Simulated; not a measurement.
# SiC: a jump of Al

Aim: the barrier when Al trades places with a neighbouring Si vacancy in SiC, in a supercell of 32 host sites. The ends are relaxed and joined by a climbing-image nudged elastic band.

Program: an electronic-structure code. Level of theory: DFT PBE, scalar-relativistic, plane waves, PAW. These are calculated values, not measurements.

2 further runs of the same task are left out: 2 set aside as unsound or not needed.

### Step 1. Starting point

Symmetry: P6_3mc, No. 186, hexagonal system. The conventional cell has a = 3.094 Å, b = 3.094 Å, c = 10.129 Å, α = 90.00°, β = 90.00°, γ = 120.00°. Si (site symmetry 3m) has 4 C at 1.90 Å as nearest neighbours. Around Si (site symmetry 3m) lie 4 C at 1.89 to 1.90 Å. C (site symmetry 3m) has 4 Si at 1.89 to 1.90 Å as nearest neighbours. C (site symmetry 3m) has 4 Si at 1.90 Å as nearest neighbours.

As a file:

```
Si C
1.0
     3.09412    0.00000    0.00000
    -1.54706    2.67959    0.00000
     0.00000    0.00000   10.12934
Si C
4 4
Direct
  0.66667 0.33333 0.93784
  0.33333 0.66667 0.43784
  0.00000 0.00000 0.68790
  0.00000 0.00000 0.18790
  0.66667 0.33333 0.74981
  0.33333 0.66667 0.24981
  0.00000 0.00000 0.50045
  0.00000 0.00000 0.00045
```

It goes back to an entry of the Materials Project.

It is the result of an earlier relaxation at this level (volume 10.50 Å³/atom; gap on the mesh: 2.22 eV).

### Step 2. The defect cell, relaxed

The supercell's rows are 0 -2 0; -2 0 0; 0 0 -1 in vectors of the relaxed cell. Atom 1 is the Al that will move.

Contents of input.yaml:

```yaml
crystal:
  lattice:
    - [3.0941201802, -5.3591733569, 0.0]
    - [-6.1882403605, 1.0e-10, 0.0]
    - [0.0, 0.0, -10.1293392031]
  atoms:
    - { symbol: Al, position: [0.3333333333, 0.1666666667, 0.0621558122], spin: 1.0 }
    - { symbol: Si, position: [0.3333333333, 0.6666666667, 0.0621558122] }
    - { symbol: Si, position: [0.8333333333, 0.6666666667, 0.0621558122] }
    - { symbol: Si, position: [0.1666666667, 0.3333333333, 0.5621558122] }
    - { symbol: Si, position: [0.6666666667, 0.3333333333, 0.5621558122] }
    - { symbol: Si, position: [0.1666666667, 0.8333333333, 0.5621558122] }
    - { symbol: Si, position: [0.6666666667, 0.8333333333, 0.5621558122] }
    - { symbol: Si, position: [0.5, 0.5, 0.3121004435] }
    - { symbol: Si, position: [1.0, 0.5, 0.3121004435] }
    - { symbol: Si, position: [0.5, 1.0, 0.3121004435] }
    - { symbol: Si, position: [1.0, 1.0, 0.3121004435] }
    - { symbol: Si, position: [0.5, 0.5, 0.8121004435] }
    - { symbol: Si, position: [1.0, 0.5, 0.8121004435] }
    - { symbol: Si, position: [0.5, 1.0, 0.8121004435] }
    - { symbol: Si, position: [1.0, 1.0, 0.8121004435] }
    - { symbol: C, position: [0.3333333333, 0.1666666667, 0.2501925541] }
    - { symbol: C, position: [0.8333333333, 0.1666666667, 0.2501925541] }
    - { symbol: C, position: [0.3333333333, 0.6666666667, 0.2501925541] }
    - { symbol: C, position: [0.8333333333, 0.6666666667, 0.2501925541] }
    - { symbol: C, position: [0.1666666667, 0.3333333333, 0.7501925541] }
    - { symbol: C, position: [0.6666666667, 0.3333333333, 0.7501925541] }
    - { symbol: C, position: [0.1666666667, 0.8333333333, 0.7501925541] }
    - { symbol: C, position: [0.6666666667, 0.8333333333, 0.7501925541] }
    - { symbol: C, position: [0.0, 0.0, 0.4995521902] }
    - { symbol: C, position: [0.5, 0.0, 0.4995521902] }
    - { symbol: C, position: [0.0, 0.5, 0.4995521902] }
    - { symbol: C, position: [0.5, 0.5, 0.4995521902] }
    - { symbol: C, position: [0.0, 0.0, 0.9995521902] }
    - { symbol: C, position: [0.5, 0.0, 0.9995521902] }
    - { symbol: C, position: [0.0, 0.5, 0.9995521902] }
    - { symbol: C, position: [0.5, 0.5, 0.9995521902] }
basis:
  ecutwfc: 420
  xc_grid: 2
kpoints:
  mp_grid: { grid: [2, 2, 2], shift: [0.0, 0.0, 0.0] }
hamiltonian:
  xc: pbe
scf:
  occupations: { method: gaussian, width: 0.02 }
output:
  forces: true
  stress: false
  eigenvalues: true
  populations: true
  write_density: true
  write_potential: true
  elf: true
  volumetric_format: npy
magnetization:
  spin_polarized: true
relax:
  adjacent_minimum: "off"
  f_tol: 0.02
  max_steps: 60
```

Started as:

```bash
$ dft run input.yaml --threads 4 --pin off --max-ram 10240MiB --backend cpu --events-out ev --progress --plain --runs-dir out
```

Output, cut to the lines that bear on the results:

```text
Warning: RAYON_NUM_THREADS=4 ignored (pool sized by the plan → 4); use --threads N
[...]
Pseudopotentials: kind: paw
Pseudopotential: Al, paw, valence charge 3, recommended cutoff 420 eV (normal), Al.paw
Pseudopotential: Si, paw, valence charge 4, recommended cutoff 420 eV (normal), Si.paw
Pseudopotential: C, paw, valence charge 4, recommended cutoff 420 eV (normal), C.paw
Functional definition: PBE
[...]
Crystal: 31 atoms, lattice volume = 335.928 Å³
Basis set: ecut = 420 eV, 6603 PW (Γ), exchange–correlation on 90×90×144 points (8 copies of the dense FFT grid, shifted against one another)
Bands: 93, of which v1, the nominal top of the filled ones, is band 62 counted from 1 (61 counted from 0)
Symmetry: 2 space group operations
[...]
relax step   1: F+E_penalty+E_count = -13449.96550939 eV  Δ(F+E_penalty+E_count) = +0.000e0 eV  max|allowed force component| = 2.120e0 eV/Å  Δτ_max = 0.0000 Å  (16 SCF iters, dr2 threshold 1.00e-5 eV, accepted)
[...]
Starting moments: Σ|m| = 1 μB on 1 of 31 sites; this step starts from the density that it was given
[...]
spin=Collinear: Resta preconditioning applied to the charge; magnetization (m = ρ↑ − ρ↓) channel mixes plain (no charge-response kernel on spin).
[...]
spin=Collinear: Kerker preconditioning applied to the charge; magnetization (m = ρ↑ − ρ↓) channel mixes plain (no charge-response kernel on spin).
[...]
SCF iter   6: F=—  HF=-13450.847248 eV  |F-HF|=—  |Δ(HF+E_count)|=   1.70e-3  Δρ=1.42e-3 (↑1.42e-3 ↓6.93e-4)  dr2=1.88e-2  dr2_m=2.58e-3  M=0.504 μB ∫|m|=0.860 μB  β_m=0.84  ethr=1.85e-5  ⟨swp⟩=2.2  Hψ=901  notcnv=0  defer=294
```

### Step 3. More of the same log: Al on a Si site beside a Si vacancy, charge +0, atoms relaxed

The log, continued, cut to the lines that bear on the results:

```text
SCF iter   7: F=—  HF=-13450.855746 eV  |F-HF|=—  |Δ(HF+E_count)|=   8.50e-3  Δρ=6.62e-4 (↑4.31e-4 ↓6.62e-4)  dr2=2.73e-3  dr2_m=6.66e-4  M=0.500 μB ∫|m|=1.059 μB  β_m=0.88  ethr=1.53e-5  ⟨swp⟩=2.9  Hψ=1664  notcnv=0  defer=294
[...]
relax step   2: F+E_penalty+E_count = -13450.85812501 eV  Δ(F+E_penalty+E_count) = -8.926e-1 eV  max|allowed force component| = 9.110e-1 eV/Å  Δτ_max = 0.1306 Å  (13 SCF iters, dr2 threshold 1.00e-4 eV, accepted)
[...]
relax step   9: F+E_penalty+E_count = -13451.58821651 eV  Δ(F+E_penalty+E_count) = -1.687e-4 eV  max|allowed force component| = 1.301e-2 eV/Å  Δτ_max = 0.0048 Å  (6 SCF iters, accepted)
SCF converged after 6 iterations
Magnetization: -1.0000 μB (61.0000 up, 62.0000 down)
Absolute magnetization: 1.0704 μB (∫|ρ↑−ρ↓|, with the PAW one-centre terms)
Spin contamination: 0.0049 ħ² per cell (⟨S²⟩ above its minimum at these occupations)
[...]
Free energy (F): -13451.588217 eV
[...]
E sigma→0 (E₀):  -13451.588217 eV
Fermi energy:    8.898038 eV
[...]
```

### Step 4. The output, continued: Al on a Si site beside a Si vacancy, charge +0, atoms relaxed

The log, continued:

```text
  E_local      = -2095.848677  (includes V_loc(G=0)·N_el)
  E_nonlocal   = 793.247243
  E_hartree    = 683.250217
  E_xc         = -1611.073063
  E_vxc        = -1676.409152  (∫ρ·V_xc dr)
  E_paw        = -9234.953034  (= ΣΔE_a)
  E_vpaw       = -145.368442  (= ΣTr[D̂ρ^β])
  E_aug_tail   = 0.000184  (compensation charges beyond the density's cutoff)
  E_ewald      = -4086.416791
  E_smearing   = -0.000000  (= −TS)
  E_closure    = -0.000000  (closes the sum)
  Σ components = -13451.588217   (vs F -13451.588217, Δ=0.00e0)
--- Forces (eV/Å), atoms counted from 1 ---
  atom   1  Al    -0.00279133    -0.00161158    -0.00476765
  atom   2  Si    -0.00546102    -0.00135731    -0.00550563
  atom   3  Si    -0.00390598    -0.00405073    -0.00550563
  atom   4  Si     0.00009654     0.00316868    -0.00454113
  atom   5  Si     0.00279243    -0.00150073    -0.00454113
  atom   6  Si     0.00153102     0.00088394     0.00146032
  atom   7  Si    -0.00237161    -0.00136925    -0.00327150
  atom   8  Si    -0.00026767    -0.00015454    -0.00008541
  atom   9  Si     0.00307480     0.00177523     0.00569803
  atom  10  Si     0.00074313    -0.00181059     0.00862785
  atom  11  Si    -0.00119646     0.00154886     0.00862785
  atom  12  Si    -0.00179414    -0.00103585    -0.00135479
  atom  13  Si    -0.00158196    -0.00091335     0.00480419
  atom  14  Si     0.00069688    -0.00206255     0.00456595
  atom  15  Si    -0.00143779     0.00163479     0.00456595
  atom  16  C      0.00175334     0.00101229    -0.00220879
  atom  17  C     -0.00053193    -0.00030711    -0.00374875
  atom  18  C     -0.00060122    -0.00088073     0.00133069
  atom  19  C     -0.00106335    -0.00008030     0.00133069
  atom  20  C      0.00114637    -0.00230521     0.00213753
  atom  21  C     -0.00142319     0.00214539     0.00213753
  atom  22  C      0.00222665     0.00128556     0.01300818
  atom  23  C      0.00200208     0.00115590     0.00180050
  atom  24  C      0.00068938     0.00084669     0.00110975
  atom  25  C      0.00107795     0.00017368     0.00110975
  atom  26  C      0.00043375     0.00025043    -0.00195343
  atom  27  C      0.00015785     0.00009113    -0.00802986
  atom  28  C      0.00032266     0.00048988    -0.00371582
  atom  29  C      0.00058558     0.00003449    -0.00371582
  atom  30  C      0.00308533     0.00178132    -0.00446720
  atom  31  C      0.00205318     0.00118540    -0.00486572
  max |Σ_I F_I| component: 4.13e-5 eV/Å
--- Band table (eV; the first three rows and the last of 12) ---
  k-point 0 ↑: bands = ["-6.6836", "-5.6337", "-5.3471", "-3.5835", "-3.2610", "-3.2575", "-3.2176", "-2.8744", "-2.7958", "-2.6234", "-2.3410", "-2.2375", "-2.1546", "-1.6449", "-1.5891", "-1.5217", "0.0832", "0.2730", "0.2747", "0.4799", "0.9039", "1.1184", "1.4742", "1.5594", "1.7177", "1.7596", "2.3988", "2.9621", "3.4931", "3.9498", "4.1640", "4.2500", "4.3421", "4.6424", "5.1391", "5.4515", "5.4666", "5.5301", "5.5425", "6.0851", "6.1594", "6.2206", "6.2270", "6.2545", "6.4946", "6.7611", "6.7924", "6.9120", "6.9699", "7.1260", "7.3574", "7.4312", "7.4773", "7.5673", "7.7371", "7.9408", "7.9620", "8.2566", "8.4297", "8.4482", "8.5238", "9.5175", "10.6471", "10.7944", "11.0536", "11.1154", "11.5254", "11.7712", "11.9921", "12.0441", "12.8946", "13.0022", "13.0155", "13.5973", "13.6637", "13.7671", "13.9122", "14.3168", "14.3236", "14.4701", "14.7898", "14.8132", "14.9595", "15.3009", "15.3525", "15.5268", "15.5803", "15.9454", "16.0116", "16.1486", "16.1594", "16.4219", "16.4600"]
[... 3 lines left out ...]
--- Relaxed structure (9 steps of the walk, 9 accepted, 0 SCFs on fresh bases) ---
  F+E_penalty+E_count = -13451.58821651 eV   max|allowed force component| = 1.301e-2 eV/Å
  atoms:
    - { symbol: Al, position: [0.3471390757461008, 0.19427815149220182, 0.0759701458961105] }
    - { symbol: Si, position: [0.33630554276450453, 0.6644550030715834, 0.06807134249277182] }
    - { symbol: Si, position: [0.8281494603070787, 0.6644550030715834, 0.06807134249277182] }
    - { symbol: Si, position: [0.16664161965049207, 0.332664075452009, 0.5626310817624863] }
    - { symbol: Si, position: [0.6660224558015166, 0.332664075452009, 0.5626310817624863] }
    - { symbol: Si, position: [0.16572504473967029, 0.8314500894793407, 0.5539065774111279] }
    - { symbol: Si, position: [0.6679609529014152, 0.8359219058028307, 0.5644347119306902] }
    - { symbol: Si, position: [0.5011203609018222, 0.5022407218036444, 0.3187850740949986] }
    - { symbol: Si, position: [1.0006491870359797, 0.5012983740719597, 0.3103671033722773] }
    - { symbol: Si, position: [0.5000525617608752, 1.0025497221864283, 0.3130982100099002] }
    - { symbol: Si, position: [1.002497160425553, 1.0025497221864283, 0.3130982100099002] }
    - { symbol: Si, position: [0.5016662664008386, 0.5033325328016772, 0.8136417260615293] }
    - { symbol: Si, position: [1.0001092838976824, 0.5002185677953648, 0.8064196942752806] }
    - { symbol: Si, position: [0.4862287027456224, 0.9913985095637935, 0.8054261460729802] }
    - { symbol: Si, position: [1.0051698068181707, 0.9913985095637936, 0.8054261460729802] }
    - { symbol: C, position: [0.3358304273989586, 0.17166085479791743, 0.26562728494528076] }
    - { symbol: C, position: [0.8336881703733182, 0.16737634074663701, 0.26713854879417986] }
    - { symbol: C, position: [0.33538253049121286, 0.6682001136932372, 0.25306773697777313] }
    - { symbol: C, position: [0.8328175832020239, 0.6682001136932372, 0.25306773697777313] }
    - { symbol: C, position: [0.16680936790395212, 0.3302559309160638, 0.7524650855388803] }
    - { symbol: C, position: [0.6634465630121115, 0.33025593091606387, 0.7524650855388803] }
    - { symbol: C, position: [0.1623966375442052, 0.8247932750884105, 0.7343558750802089] }
    - { symbol: C, position: [0.6681253910813736, 0.8362507821627476, 0.7525772153568142] }
    - { symbol: C, position: [-0.0022411210615851896, -7.14339031765627e-5, 0.5004043145215915] }
    - { symbol: C, position: [0.5021696871584086, -7.143390317654319e-5, 0.5004043145215915] }
    - { symbol: C, position: [-0.001678878806632031, 0.49664224238673593, 0.49810980694235946] }
    - { symbol: C, position: [0.5018452427230059, 0.503690485446012, 0.5048451144854198] }
    - { symbol: C, position: [0.05458434623316481, -0.050785711440044276, 0.9827300941892936] }
    - { symbol: C, position: [0.39462994232679066, -0.05078571144004437, 0.9827300941892936] }
    - { symbol: C, position: [0.030480749298527104, 0.5609614985970542, 0.9899468234609374] }
    - { symbol: C, position: [0.5129425458738376, 0.5258850917476755, 0.997938462561425] }
--- Löwdin populations: 31 sites ---
  site symbol       q [e]    m [muB]
     0     Al      2.0909     0.0009
     1     Si      2.8909    -0.0013
     2     Si      2.8909    -0.0013
     3     Si      2.9418     0.0014
     4     Si      2.9418     0.0014
     5     Si      2.9295    -0.0115
     6     Si      2.9356     0.0005
     7     Si      2.9125    -0.0008
     8     Si      2.9251     0.0150
     9     Si      2.9154     0.0152
    10     Si      2.9154     0.0152
    11     Si      2.9013    -0.0002
    12     Si      2.9131    -0.0014
    13     Si      2.9069    -0.0012
    14     Si      2.9069    -0.0012
    15      C      5.0842    -0.0061
    16      C      4.7915    -0.7150
    17      C      4.9996    -0.0068
    18      C      4.9996    -0.0068
    19      C      4.9778    -0.0043
    20      C      4.9778    -0.0043
    21      C      5.0043    -0.0241
    22      C      4.9857    -0.0050
    23      C      4.9783    -0.0488
    24      C      4.9783    -0.0488
    25      C      4.9693    -0.0551
    26      C      4.9820    -0.0010
    27      C      4.7023    -0.0298
    28      C      4.7023    -0.0298
    29      C      4.6648    -0.0141
    30      C      5.0481    -0.0072
  spilling = 0.010050 (of n_electrons = 123.000000)
```

Wall time 3.5 min (4 threads of AMD EPYC (Zen 3), shared host); peak memory 1.2 GiB.

Step by step:

| step | energy from step 1 (eV/cell) | largest force component (eV/Å) |
| --- | --- | --- |
| 1 | 0.0000 | 2.1203 |
| 2 | -0.8926 | 0.9110 |
| 3 | -1.2675 | 0.7696 |
| 4 | -1.4490 | 0.9818 |
| 5 | -1.5675 | 0.6170 |
| 6 | -1.5881 | 0.2879 |
| 7 | -1.6214 | 0.0763 |
| 8 | -1.6225 | 0.0402 |
| 9 | -1.6227 | 0.0130 |

Step 1 is the start.

The largest move, 0.59 Å, is shared by several atoms, C28 among them.

Total moment -1.00 μB. The largest moments inside atomic spheres (μB): C17 (-0.35).

For the maps the cell is shifted so that the defect's site lies at its middle.

Density in a lattice plane of the grid's cell (edges 6.19 and 10.13 Å, at 0.497 of the third edge), which holds Al and Si and C.

Ten even steps from '0' (0.05 e/Å³) to '9' (1.82 e/Å³):
```
01342000134310
00231000012100
00110000001000
00001111110000
42112466321134
95212699521269
83101377310149
41000133100024
11000000000012
02222100011110
14675200112221
13665200011111
01342100001000
00121000001000
00221000023200
01342000134200
00231000022100
00110000001000
00110000011000
00221000023200
```
Columns run along the first of these edges and rows up along the second, over one cell in 14 and 20 even steps from the bottom left corner. Atoms in the plane (fractional): Al at (0.48, 0.51), Si at (0.95, 0.50), C at (0.46, 0.70), C at (0.96, 0.68).

ELF in the same plane.

Values, 12 rows by 8 columns:
```
0.06 0.71 0.83 0.19 0.05 0.65 0.80 0.18
0.06 0.25 0.36 0.12 0.13 0.22 0.38 0.09
0.70 0.70 0.47 0.80 0.71 0.75 0.44 0.79
0.30 0.68 0.40 0.72 0.51 0.63 0.39 0.66
0.88 0.24 0.09 0.63 0.79 0.30 0.13 0.78
0.16 0.78 0.72 0.24 0.07 0.65 0.68 0.30
0.38 0.80 0.40 0.58 0.11 0.66 0.63 0.49
0.09 0.66 0.73 0.20 0.04 0.22 0.31 0.09
0.08 0.49 0.55 0.16 0.10 0.69 0.82 0.22
0.08 0.75 0.84 0.20 0.07 0.65 0.80 0.16
0.03 0.29 0.35 0.06 0.03 0.24 0.32 0.06
0.08 0.65 0.76 0.22 0.10 0.71 0.83 0.25
```
Columns run along the first of these edges and rows up along the second, over one cell in 8 and 12 even steps from the bottom left corner. Atoms in the plane (fractional): Al at (0.48, 0.51), Si at (0.95, 0.50), C at (0.46, 0.70), C at (0.96, 0.68).

Both are smooth fields of the valence electrons: close to the nuclei they are not physical.

Spin density (up less down) in a lattice plane of the grid's cell (edges 6.19 and 10.13 Å, at 0.497 of the third edge), which holds Al and Si and C.

Ten even steps from ' ' (-0.01 e/Å³) to '@' (0.00 e/Å³):
```
@@@@##**%%@@@@@@@@@@@@@@@@@@
@@@@@@@@@@@@@@@@@@@@@@@@@@@@
@@@@%%##%%@@@@@@@@@@@@@@@@@@
@@@@@@%%@@@@@@@@@@@@@@@@@@@@
@@@@@@@@@@@@@@@@@@@@@@@@@@@@
**##@@@@@@%%##%%@@@@@@@@@@%%
@@%%@@@@@@%%%%@@@@@@@@@@@@@@
@@@@@@@@@@@@@@@@@@@@@@@@@@@@
@@@@@@@@@@@@@@@@@@@@@@@@@@@@
@@@@@@##**%%@@@@@@@@@@@@@@@@
@@@@@@--  **@@@@%%@@@@@@@@@@
@@%%++==--%%@@@@@@@@@@@@@@@@
@@%%##%%%%@@@@@@@@@@@@@@@@@@
@@@@@@@@@@@@@@@@@@@@@@@@@@@@
@@@@%%%%%%@@@@@@@@@@@@@@@@@@
@@@@%%%%%%@@@@@@@@@@@@@@@@@@
@@@@@@@@@@@@@@@@@@@@@@@@@@@@
@@@@@@@@@@@@@@@@@@@@@@@@@@@@
@@@@%%##%%@@@@@@@@@@@@@@@@@@
@@%%++--++%%@@@@@@@@@@@@@@@@
```
Columns run along the first of these edges and rows up along the second, over one cell in 14 and 20 even steps from the bottom left corner. Atoms in the plane (fractional): Al at (0.48, 0.51), Si at (0.95, 0.50), C at (0.46, 0.70), C at (0.96, 0.68).

Outside the cores ELF peaks at 0.95 on the C–Si line, 0.9 Å from C; 0.94 beside C, off the lines to its neighbours, 0.8 Å from C; 0.94 on the C–Al line, 0.9 Å from C.

### Step 5. Relaxing the second end

Al now sits on the site that was empty.

input.yaml, as its differences from that of step 2:

```diff
@@ -6,3 +6,3 @@
   atoms:
-    - { symbol: Al, position: [0.3333333333, 0.1666666667, 0.0621558122], spin: 1.0 }
+    - { symbol: Al, position: [-0.1666666667, 0.1666666667, 0.0621558122] }
     - { symbol: Si, position: [0.3333333333, 0.6666666667, 0.0621558122] }
@@ -22,3 +22,3 @@
     - { symbol: C, position: [0.3333333333, 0.1666666667, 0.2501925541] }
-    - { symbol: C, position: [0.8333333333, 0.1666666667, 0.2501925541] }
+    - { symbol: C, position: [0.8333333333, 0.1666666667, 0.2501925541], spin: -0.38 }
     - { symbol: C, position: [0.3333333333, 0.6666666667, 0.2501925541] }
```

Started as:

```bash
$ dft run input.yaml --threads 4 --pin off --max-ram 10240MiB --backend cpu --events-out ev --progress --plain --runs-dir out
```

Output, cut to the lines that bear on the results:

```text
Warning: RAYON_NUM_THREADS=4 ignored (pool sized by the plan → 4); use --threads N
[...]
[... 5 set-up lines as earlier in the session ...]
[...]
Crystal: 31 atoms, lattice volume = 335.928 Å³
[...]
spin=Collinear: Resta preconditioning applied to the charge; magnetization (m = ρ↑ − ρ↓) channel mixes plain (no charge-response kernel on spin).
[...]
spin=Collinear: Kerker preconditioning applied to the charge; magnetization (m = ρ↑ − ρ↓) channel mixes plain (no charge-response kernel on spin).
[...]
SCF iter   8: F=—  HF=-13450.857797 eV  |F-HF|=—  |Δ(HF+E_count)|=   2.29e-3  Δρ=5.39e-4 (↑5.39e-4 ↓2.59e-4)  dr2=3.38e-3  dr2_m=2.72e-4  M=-0.500 μB ∫|m|=1.151 μB  β_m=0.74  ethr=2.08e-6  ⟨swp⟩=2.4  Hψ=1784  notcnv=0  defer=291
```

### Step 6. The log goes on: Al after trading places with the vacancy, charge +0, atoms relaxed

The log, continued, cut to the lines that bear on the results:

```text
SCF iter   9: F=—  HF=-13450.858205 eV  |F-HF|=—  |Δ(HF+E_count)|=   4.08e-4  Δρ=2.62e-4 (↑2.62e-4 ↓1.22e-4)  dr2=1.21e-3  dr2_m=3.46e-5  M=-0.500 μB ∫|m|=1.205 μB  β_m=0.84  ethr=2.08e-6  ⟨swp⟩=2.0  Hψ=1602  notcnv=0  defer=291
[...]
relax step   2: F+E_penalty+E_count = -13450.85812467 eV  Δ(F+E_penalty+E_count) = -8.926e-1 eV  max|allowed force component| = 9.110e-1 eV/Å  Δτ_max = 0.1306 Å  (13 SCF iters, dr2 threshold 1.00e-4 eV, accepted)
[...]
relax step   9: F+E_penalty+E_count = -13451.58821653 eV  Δ(F+E_penalty+E_count) = -1.688e-4 eV  max|allowed force component| = 1.302e-2 eV/Å  Δτ_max = 0.0048 Å  (6 SCF iters, accepted)
SCF converged after 6 iterations
Magnetization: 1.0000 μB (62.0000 up, 61.0000 down)
Absolute magnetization: 1.0704 μB (∫|ρ↑−ρ↓|, with the PAW one-centre terms)
Spin contamination: 0.0049 ħ² per cell (⟨S²⟩ above its minimum at these occupations)
```

(Continued in part 2 of 4.)
